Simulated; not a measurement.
**Pd: stress in a strained cell**

Aim: deform Pd (zz strain of -2 %) and compute stress, forces and field gradients with LAPW, PAW and all-electron datasets made for the crystal.

Method: DFT PBE, scalar-relativistic.

### Step 1. Starting point

It takes space group Fm-3m (No. 225, cubic). Conventional cell: a = 3.890 Å, b = 3.890 Å, c = 3.890 Å, α = 90.00°, β = 90.00°, γ = 90.00°. Pd (site symmetry m-3m) is surrounded by 12 Pd at 2.75 Å.

Coordinates:

```cif
data_structure
_symmetry_space_group_name_H-M 'Fm-3m'
_symmetry_Int_Tables_number 225
_cell_length_a 3.8898
_cell_length_b 3.8898
_cell_length_c 3.8898
_cell_angle_alpha 90.000
_cell_angle_beta 90.000
_cell_angle_gamma 90.000
_cell_volume 58.85
loop_
_atom_site_label
_atom_site_type_symbol
_atom_site_symmetry_multiplicity
_atom_site_Wyckoff_symbol
_atom_site_fract_x
_atom_site_fract_y
_atom_site_fract_z
_atom_site_occupancy
Pd1 Pd 4 a 0.00000 0.00000 0.00000 1
```

The file gives the conventional cell by its symmetry; the runs use the cell typed in the input.

### Step 2. After the deformation

Space group Fm-3m before, I4/mmm after.

### Step 3. All-electron LAPW

The input, input.yaml:

```yaml
crystal:
  lattice:
    - [0.0, 1.9449, 1.906002]
    - [1.9449, 0.0, 1.906002]
    - [1.9449, 1.9449, 0.0]
  atoms:
    - { symbol: Pd, position: [0.0, 0.0, 0.0] }
kpoints:
  mp_grid: { grid: [18, 18, 18] }
  band_path:
    path:
      - [0.0, 0.0, 0.0]
      - [0.0, 0.5, 0.5]
      - [0.25, 0.75, 0.5]
      - [0.0, 0.5, 0.0]
      - [0.0, 0.0, 0.0]
      - [0.5, 0.5, 0.0]
      - [0.3801541025, 0.6198458975, 0.0]
      - [-0.3801541025, 0.3801541025, 0.0]
      - [0.0, 0.0, 0.0]
    npoints: 5
scf:
  occupations: { method: fermi_dirac, width: 0.05 }
hamiltonian:
  xc: pbe
  pseudopotentials: { kind: all_electron, lapw: { basis_error: 0.00025 } }
output:
  forces: true
  stress: true
  eigenvalues: true
```

The run is started by

```sh
dft run input.yaml --threads 1 --pin off --max-ram 3072MiB --backend cpu --events-out ev --progress --plain --runs-dir out
```

Log, shortened:

```text
LAPW: plane waves up to 9.068 Å⁻¹, error target 2.5e-4 eV per atom; small_component_spin mean_spin; Pd in spheres of 1.362 Å, 28 of its electrons in bands, Dirac shells []
[...]
Pseudopotentials: kind: all_electron
Pseudopotential: Pd, LAPW, valence charge 28, Koelling and Harmon's equation, gaussian nucleus
Functional definition: PBE
[...]
Crystal: 1 atoms, lattice volume = 14.419 Å³
Basis set: ecut = 313.2931814727921 eV, 169 PW (Γ), exchange–correlation at level 2
Bands: 18, of which v1, the nominal top of the filled ones, is band 14 counted from 1 (13 counted from 0)
Symmetry: 16 space group operations
Space group: I4/mmm (ITA 139), of the structure as read, at distance tolerance 2.4e-5 Å
k-points: 480 of 5832
[...]
SCF iter   1: F=—  HF=-137307.537764 eV  |F-HF|=—  |Δ(HF+E_count)|=         —  Δρ=5.16e-2  dr2=2.13e-1  ethr=7.57e-4  ⟨swp⟩=2.7  Hψ=55320  notcnv=0
[...]
the basis was enlarged: its passes take 821.9 KiB over the memory plan, 1 of 1 planned eigensolver slots
[...]
SCF iter   6: F=-137306.659329 eV  HF=-137306.659329 eV  |F-HF|=2.53e-8  |Δ(HF+E_count)|=   1.38e-6  Δρ=7.72e-6  dr2=5.25e-9  ethr=4.84e-9  ⟨swp⟩=3.0  Hψ=25221  notcnv=0
[...]
NSCF: frozen V_eff on 41 k-points
SCF converged after 6 iterations
Free energy (F): -137306.659329 eV
[...]
E sigma→0 (E₀):  -137306.650601 eV
Entropy (-TS):   -0.017456 eV (-17.456 meV/atom)
Fermi energy:    22.156794 eV
[...]
--- Forces (eV/Å), atoms counted from 1 ---
  atom   1  Pd     0.00000000     0.00000000     0.00000000
[...]
--- Stress (GPa, compression-positive) ---
       11.574761       0.000000       0.000000
        0.000000      11.574761       0.000000
        0.000000       0.000000      12.801393
  P = ⅓ Tr σ = 11.9836 GPa (119.836 kbar)
--- Band table (eV; the first three rows and the last of 480) ---
  k-point 0: bands = ["-302.2355", "-302.2355", "-302.2276", "-302.2138", "-302.2108", "-62.0481", "-27.5346", "-27.5295", "-27.5295", "14.8246", "19.1430", "19.1430", "19.3344", "20.7752", "20.9771", "39.1742", "43.8347", "43.8347"]
[...]
```

Run time: 50 s. Hardware: 1 thread of Arm Neoverse V1, shared host; peak memory 0.72 GiB.

Result: pressure 11.98 GPa; no gap.

### Step 4. PAW with frozen cores

The input, input.yaml:

```yaml
crystal:
  lattice:
    - [0.0, 1.9449, 1.906002]
    - [1.9449, 0.0, 1.906002]
    - [1.9449, 1.9449, 0.0]
  atoms:
    - { symbol: Pd, position: [0.0, 0.0, 0.0] }
kpoints:
  mp_grid: { grid: [18, 18, 18] }
scf:
  occupations: { method: fermi_dirac, width: 0.05 }
hamiltonian:
  xc: pbe
  pseudopotentials: { kind: paw }
output:
  forces: true
  stress: true
  eigenvalues: true
  efg: { contact_densities: true }
```

The run is started by

```sh
dft run input.yaml --threads 1 --pin off --max-ram 3072MiB --backend cpu --events-out ev --progress --plain --runs-dir out
```

Log, shortened:

```text
Pd: output.efg is read without spin–orbit coupling, which moves field gradients at and beside such atoms by some per cent and up to a factor of two; PAW files take it under magnetization.noncollinear and magnetization.spin_orbit
[...]
Pseudopotentials: kind: paw
Pseudopotential: Pd, paw, valence charge 18, recommended cutoff 420 eV (normal)
[... 1 set-up line as earlier in the session ...]
[...]
Crystal: 1 atoms, lattice volume = 14.419 Å³
Basis set: ecut = 420 eV, 283 PW (Γ), exchange–correlation on 40×40×40 points (8 copies of the dense FFT grid, shifted against one another)
Bands: 13, of which v1, the nominal top of the filled ones, is band 9 counted from 1 (8 counted from 0)
[... 2 set-up lines as earlier in the session ...]
k-points: 480 of 5832
[...]
SCF converged after 6 iterations
Free energy (F): -6972.828940 eV
[...]
E sigma→0 (E₀):  -6972.820217 eV
Entropy (-TS):   -0.017445 eV (-17.445 meV/atom)
Fermi energy:    20.435191 eV
[...]
--- Forces (eV/Å), atoms counted from 1 ---
  atom   1  Pd    -0.00000000     0.00000000    -0.00000000
[...]
--- Stress (GPa, compression-positive) ---
       11.673450       0.000000       0.000000
        0.000000      11.673450      -0.000000
        0.000000       0.000000      12.898636
  P = ⅓ Tr σ = 12.0818 GPa (120.818 kbar)
--- PAW observables at the nuclei: V_zz in 10²¹ V/m², potentials from the cell's mean, atoms counted from 1 ---
  atom   1  Pd V_zz =    +0.360411   η = 0.0000   by run symmetry: allowed
            electrostatic potential = -7256.399706 V   contact ρ = 865657.208020 e/Å³
--- Band table (eV; the first three rows and the last of 480) ---
  k-point 0: bands = ["-63.7714", "-29.2579", "-29.2523", "-29.2523", "13.1018", "17.4209", "17.4209", "17.6125", "19.0529", "19.2545", "37.4609", "42.1157", "42.1157"]
[...]
```

It took 6 s on 1 thread of Arm Neoverse V1, shared host; peak memory 0.38 GiB.

Read from it: pressure 12.08 GPa; no gap; Vzz Pd 0.36 (η = 0.00) (10²¹ V/m²).

### Step 5. All-electron PAW on datasets made for the crystal

Changes to input.yaml since step 4:

```diff
@@ -13,3 +13,3 @@
   xc: pbe
-  pseudopotentials: { kind: paw }
+  pseudopotentials: { kind: all_electron, datasets: crystal }
 output:
```

The run is started by

```sh
dft run input.yaml --threads 1 --pin off --max-ram 3072MiB --backend cpu --events-out ev --progress --plain --runs-dir out
```

Log, shortened:

```text
[...]
Pd: output.efg is read without spin–orbit coupling, which moves field gradients at and beside such atoms by some per cent and up to a factor of two; PAW files take it under magnetization.noncollinear and magnetization.spin_orbit
[...]
[... 1 set-up line as earlier in the session ...]
Pseudopotential: Pd, paw, valence charge 18, recommended cutoff 280 eV (normal), Koelling and Harmon's equation, gaussian nucleus
[... 1 set-up line as earlier in the session ...]
[...]
Crystal: 1 atoms, lattice volume = 14.419 Å³
Basis set: ecut = 280 eV, 169 PW (Γ), exchange–correlation on 30×30×32 points (8 copies of the dense FFT grid, shifted against one another)
Bands: 9, of which v1, the nominal top of the filled ones, is band 5 counted from 1 (4 counted from 0)
[... 2 set-up lines as earlier in the session ...]
k-points: 480 of 5832
[...]
Fermi energy:    22.156899 eV
[...]
  The terms above E_closure are by the made datasets' own strengths, without shells solved beside the bands.
--- Forces (eV/Å), atoms counted from 1 ---
  atom   1  Pd     0.00000000    -0.00000000    -0.00000000
[...]
--- Stress (GPa, compression-positive) ---
       11.578179       0.000000       0.000000
        0.000000      11.578179       0.000000
        0.000000       0.000000      12.805874
  P = ⅓ Tr σ = 11.9874 GPa (119.874 kbar)
  It holds what live shells' own plane waves past their cutoff add
--- PAW observables at the nuclei: V_zz in 10²¹ V/m², potentials from the cell's mean, atoms counted from 1 ---
  atom   1  Pd V_zz =    +0.370076   η = 0.0000   by run symmetry: allowed
            electrostatic potential = -7256.448342 V   contact ρ = 865667.096202 e/Å³
--- Band table (eV; the first three rows and the last of 480) ---
  k-point 0: bands = ["14.8246", "19.1431", "19.1431", "19.3346", "20.7753", "20.9771", "39.1739"]
[...]
```

Wall time 20 s (1 thread of Arm Neoverse V1, shared host); peak memory 0.54 GiB.

Read from it: pressure 11.99 GPa; no gap; Vzz Pd 0.37 (η = 0.00) (10²¹ V/m²).

### Step 6. Stress and forces compared

Stress (GPa, compression positive):

```tsv
method	xx	yy	zz	yz	xz	xy
LAPW	11.57	11.57	12.80	0.00	0.00	0.00
PAW	11.67	11.67	12.90	0.00	0.00	0.00
crystal datasets	11.58	11.58	12.81	0.00	0.00	0.00
```

| method | pressure (GPa) | Vzz Pd (10²¹ V/m²) | SCF cycles, all passes |
| --- | --- | --- | --- |
| LAPW | 11.98 | – | 6 |
| PAW | 12.08 | 0.36 | 6 |
| crystal datasets | 11.99 | 0.37 | 8 |

### Step 7. Results

| quantity | value |
| --- | --- |
| pressure | LAPW 11.98, PAW 12.08, crystal datasets 11.99 GPa |
| largest shear or deviatoric stress (LAPW) | 0.82 GPa |

**Reading.** The largest part of the stress beyond the pressure is 0.82 GPa in size, in the zz component. No run of the undeformed cell stands beside it, so the pressure holds what the given cell had before the change. PAW: stress within 0.10 GPa of LAPW. Crystal datasets: stress within 0.01 GPa of LAPW.
